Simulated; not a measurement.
# AlAs+ (quartet): one geometry, many settings

What do other methods and options give for AlAs+ (quartet) at this geometry, and how long do they take?

Computed with an electronic-structure code, Gaussian basis. Level: the settings change from run to run.

24 further runs of the same task are left out: 6 for a known fault of the program, 9 that didn't finish, 9 set aside as unsound or not needed.

## Step 1: The geometry

The geometry is a PBE0/def2-TZVP stationary point (not a proven minimum) of the parent state, kept for this charge and spin. No spin-orbit coupling is included. The filled d shell of As may be among the frozen orbitals whatever the setting's name suggests; the logs give the count.

2 atoms, charge 1, spin multiplicity 4.

Atoms are counted from 1 here; the program's logs count them from 0.

Bond lengths: Al1–As2 2.305 Å.

Geometry (Å):

```xyz
2

Al    0.0000    0.0000    0.0000
As    0.0000    0.0000    2.3052
```

## Step 2: MP2 on ROHF/STO-3G

The input, in.yaml:

```yaml
crystal:
  periodic: [false, false, false]
  atoms:
    - {symbol: Al, position_ang: [0.000000, 0.000000, 0.000000]}
    - {symbol: As, position_ang: [0.000000, 0.000000, 2.305200]}
basis:
  gaussian: {orbitals: STO-3G}
total_charge: 1
magnetization: {spin_polarized: false, initial_magnetization: 3}
correlation: {method: mp2, electrons: all}
```

The run is started by

```console
dft run in.yaml --threads 1 --pin off --events-out ev --progress --plain --max-ram 2393MiB
```

Log:

```text
Functional definition: HF
  name "HF"
  cite "Fock, Z. Phys. 61, 126 (1930) doi:10.1007/BF01340294"
  parent pbe
  exchange = exact_x
  correlation = 0
264 factors; integrals over basis functions are off by at most 1.1e-5 eV
mean field evaluation 1: about -66616.3439 eV, gradient 8.9e0 eV
mean field evaluation 2: about -66616.3470 eV, gradient 8.9e0 eV
mean field evaluation 4: about -66617.2563 eV, gradient 6.5e-1 eV
mean field evaluation 8: about -66617.2825 eV, gradient 1.1e-4 eV
mean field -66617.28254096 eV, -2448.1399785644 hartree, gradient 2.3e-6 eV, S^2 3.750000; 1 other end points of the search recorded, 0 dependent functions left out
mean field evaluation 16: about -66616.0555 eV, gradient 9.6e0 eV
reference -66617.28254096 eV, -2448.1399785644 hartree; 24, 21 occupied and 3, 6 virtual orbitals, 264 factors
second order -0.94467770 eV of doubles, -0.08961358 eV of singles
Total energy: -66618.31683224 eV, -2448.1779880677 hartree
```

Run time: 1.6 s. Hardware: 1 thread of Intel Xeon at 2.50GHz, shared host.

## Step 3: HF/6-31G

Edit in.yaml of step 2 so:

```diff
@@ -6,5 +6,7 @@
 basis:
-  gaussian: {orbitals: STO-3G}
+  gaussian: {orbitals: 6-31G}
 total_charge: 1
 magnetization: {spin_polarized: false, initial_magnetization: 3}
-correlation: {method: mp2, electrons: all}
+hamiltonian: {xc: hf}
+accuracy: high
+output: {forces: true, orbitals: {seedname: orbitals}}
```

Same command.

Log:

```text
Functional definition: HF
  name "HF"
  cite "Fock, Z. Phys. 61, 126 (1930) doi:10.1007/BF01340294"
  parent pbe
  exchange = exact_x
  correlation = 0
680 factors; integrals over basis functions are off by at most 4.7e-9 eV
mean field evaluation 1: about -67360.4741 eV, gradient 9.7e0 eV
mean field evaluation 2: about -67360.5195 eV, gradient 9.7e0 eV
mean field evaluation 4: about -67361.0465 eV, gradient 1.1e0 eV
mean field evaluation 8: about -67361.0614 eV, gradient 2.2e-1 eV
mean field evaluation 16: about -67361.0641 eV, gradient 6.7e-8 eV
mean field evaluation 32: about -67355.7584 eV, gradient 1.4e1 eV
mean field -67361.06412608 eV, -2475.4734476643 hartree, gradient 6.7e-8 eV, S^2 3.750000; 0 other end points of the search recorded, 0 dependent functions left out
the calculation of the forces begins
reference -67361.06412608 eV, -2475.4734476643 hartree; 24, 21 occupied and 18, 21 virtual orbitals, 680 factors
Total energy: -67361.06412608 eV, -2475.4734476643 hartree
Atom 0 at     0.000000     0.000000     0.000000 Å, force    -0.000000    -0.000000    -3.201262 eV/Å
Atom 1 at     0.000000     0.000000     2.305200 Å, force     0.000000     0.000000     3.201262 eV/Å
Dipole moment:    -0.000000    -0.000000    -1.107632 e Å
```

It took 5.5 s on 1 thread of Intel Xeon at 2.50GHz, shared host.

## Step 4: BCCD(T)/6-31G

Edit in.yaml of step 3 so:

```diff
@@ -9,4 +9,4 @@
 magnetization: {spin_polarized: false, initial_magnetization: 3}
-hamiltonian: {xc: hf}
-accuracy: high
-output: {forces: true, orbitals: {seedname: orbitals}}
+hamiltonian: {xc: {name: r2SCAN}, pseudopotentials: {relativity: scalar}}
+correlation: {method: bccd_t, electrons: outside_noble_gas, diis_vectors: 2}
+output: {forces: true}
```

The command is unchanged.

Log:

```text
Functional definition: r2SCAN
  name "r2SCAN"
  cite "Furness, Kaplan, Ning, Perdew & Sun, J. Phys. Chem. Lett. 11, 8208 (2020) doi:10.1021/acs.jpclett.0c02405"
  cite "Furness, Kaplan, Ning, Perdew & Sun, J. Phys. Chem. Lett. 11, 9248 (2020) doi:10.1021/acs.jpclett.0c03077"
  parent r2scan
  parameter k0 = 0.174
  parameter k1 = 0.065
  parameter a1 = 4.9479
  exchange = r2scan_x(k0 = k0, k1 = k1, a1 = a1)
  correlation = r2scan_c
391 factors; integrals over basis functions are off by at most 2.8e-4 eV
mean field evaluation 1: about -67961.6764 eV, gradient 2.2e1 eV
mean field evaluation 2: about -67961.6704 eV, gradient 2.2e1 eV
mean field evaluation 4: about -67963.4728 eV, gradient 7.6e0 eV
mean field evaluation 8: about -67964.0584 eV, gradient 3.4e-1 eV
mean field evaluation 16: about -67964.0598 eV, gradient 7.7e-6 eV
mean field -67964.05976141 eV, -2497.6331285375 hartree, gradient 7.8e-6 eV, S^2 3.750000; 0 other end points of the search recorded, 0 dependent functions left out
mean field evaluation 32: about -67908.5255 eV, gradient 6.4e0 eV
19 core orbitals not correlated: weight in the atoms' cores, before any rotation towards them, 0.999 or more for the frozen orbitals, at most 0.000 for the correlated occupied ones
reference -67908.24764794 eV, -2495.5820711983 hartree; 5, 2 occupied and 18, 21 virtual orbitals, 391 factors
second order -1.39714513 eV of doubles, -0.21316792 eV of singles
cycle   1  -1.86116321 eV  change   -2.5e-1 eV  update   7.2e-2
cycle   2  -1.98539411 eV  change   -1.2e-1 eV  update   3.1e-2
cycle   3  -2.04090517 eV  change   -5.6e-2 eV  update   2.0e-2
cycle   4  -2.05508760 eV  change   -1.4e-2 eV  update   1.1e-2
cycle   5  -2.05680039 eV  change   -1.7e-3 eV  update   6.5e-3
cycle   6  -2.05487968 eV  change    1.9e-3 eV  update   2.4e-3
cycle   7  -2.05255259 eV  change    2.3e-3 eV  update   1.2e-3
cycle   8  -2.05191469 eV  change    6.4e-4 eV  update   6.0e-4
cycle   9  -2.05168463 eV  change    2.3e-4 eV  update   3.0e-4
cycle  10  -2.05159525 eV  change    8.9e-5 eV  update   1.9e-4
cycle  11  -2.05153363 eV  change    6.2e-5 eV  update   8.6e-5
cycle  12  -2.05152614 eV  change    7.5e-6 eV  update   5.9e-5
cycle  13  -2.05150819 eV  change    1.8e-5 eV  update   3.7e-5
cycle  14  -2.05151219 eV  change   -4.0e-6 eV  update   2.2e-5
cycle  15  -2.05151331 eV  change   -1.1e-6 eV  update   1.2e-5
cycle  16  -2.05151699 eV  change   -3.7e-6 eV  update   3.3e-6
cycle  17  -2.05151731 eV  change   -3.2e-7 eV  update   2.0e-6
cycle  18  -2.05151799 eV  change   -6.8e-7 eV  update   1.3e-6
perturbative correction -0.04412173 eV, -0.0016214436 hartree
the calculation of the forces begins
Total energy: -67910.34328766 eV, -2495.6590845375 hartree
Relativity: scalar
Atom 0 at     0.000000     0.000000     0.000000 Å, force    -0.000000    -0.000000    -3.367122 eV/Å
Atom 1 at     0.000000     0.000000     2.305200 Å, force    -0.000000     0.000000     3.367121 eV/Å
Dipole moment:    -0.000000    -0.000000    -0.917336 e Å
```

It took 15 s on 1 thread of Intel Xeon at 2.50GHz, shared host.

From the report: correlation -2.0956 eV; largest double amplitude 0.08.

## Step 5: MRCISD+Q(7,6)/6-31G

The input, in.yaml:

```yaml
crystal:
  periodic: [false, false, false]
  atoms:
    - {symbol: Al, position_ang: [0.000000, 0.000000, 0.000000]}
    - {symbol: As, position_ang: [0.000000, 0.000000, 2.305200]}
basis:
  gaussian: {orbitals: 6-31G}
total_charge: 1
magnetization: {spin_polarized: false, initial_magnetization: 3}
correlation: {method: fic_mrcisd_q, electrons: outside_noble_gas, active_space: {window: {electrons: 7, orbitals: 6}}}
```

Same command.

Log:

```text
Functional definition: HF
  name "HF"
  cite "Fock, Z. Phys. 61, 126 (1930) doi:10.1007/BF01340294"
  parent pbe
  exchange = exact_x
  correlation = 0
388 factors; integrals over basis functions are off by at most 3.7e-4 eV
mean field evaluation 1: about -67360.5020 eV, gradient 9.7e0 eV
mean field evaluation 2: about -67360.5223 eV, gradient 9.7e0 eV
mean field evaluation 4: about -67361.0468 eV, gradient 1.0e0 eV
mean field evaluation 8: about -67361.0612 eV, gradient 2.2e-1 eV
mean field evaluation 16: about -67360.7916 eV, gradient 2.7e0 eV
mean field -67361.06394434 eV, -2475.4734409853 hartree, gradient 2.2e-6 eV, S^2 3.750000; 2 other end points of the search recorded, 0 dependent functions left out
reference -67361.06394434 eV, -2475.4734409853 hartree; 24, 21 occupied and 18, 21 virtual orbitals, 388 factors
state -67361.60281210 eV, -2475.4932440104 hartree
contracted CI cycle   1: correlation 0.00000000 eV, 0.0000000000 hartree, residual 7.22e0 eV
contracted CI cycle   2: correlation -1.19097405 eV, -0.0437674892 hartree, residual 1.91e0 eV
contracted CI cycle   3: correlation -1.30935830 eV, -0.0481180302 hartree, residual 6.25e-1 eV
contracted CI cycle   4: correlation -1.31969112 eV, -0.0484977542 hartree, residual 1.82e-1 eV
contracted CI cycle   5: correlation -1.32051880 eV, -0.0485281708 hartree, residual 4.96e-2 eV
contracted CI cycle   6: correlation -1.32058286 eV, -0.0485305251 hartree, residual 1.34e-2 eV
contracted CI cycle   7: correlation -1.32058762 eV, -0.0485306998 hartree, residual 3.89e-3 eV
contracted CI cycle   8: correlation -1.32058794 eV, -0.0485307118 hartree, residual 1.04e-3 eV
contracted CI cycle   9: correlation -1.32058797 eV, -0.0485307127 hartree, residual 2.95e-4 eV
state -67361.60281210 eV, -2475.4932440104 hartree; corrected -67363.01247777 eV, -2475.5450482682 hartree
Total energy: -67363.01247777 eV, -2475.5450482682 hartree
```

Run time: 6 s. Hardware: 1 thread of Intel Xeon at 2.50GHz, shared host.

From the report: 32 determinants; active occupations 2.00, 1.97, 1.00, 1.00, 1.00, 0.03.

## Step 6: The runs in one table

| level | correlated | functions | energy (eV) | time |
| --- | --- | --- | --- | --- |
| MP2 on ROHF/STO-3G | all | 27 | -66618.3168 | 1.6 s |
| HF/6-31G |  | 42 | -67361.0641 | 5.5 s |
| BCCD(T)/6-31G (on r2SCAN orbitals, relativity set) | outside noble gas | 42 | -67910.3433 | 15 s |
| MRCISD+Q(7,6)/6-31G | outside noble gas | 42 | -67363.0125 | 6 s |

## Step 7: Summary of results

| quantity | value |
| --- | --- |
| runs | 4 |
| quickest | MP2 on ROHF/STO-3G, 1.6 s |
| slowest | BCCD(T)/6-31G (on r2SCAN orbitals, relativity set), 15 s |

**Reading.** Total energies in different bases, with other cores or another treatment of relativity can't be set against each other. BCCD(T)/6-31G (on r2SCAN orbitals, relativity set) took 9 times as long as MP2 on ROHF/STO-3G; the jobs differ in more than the method.
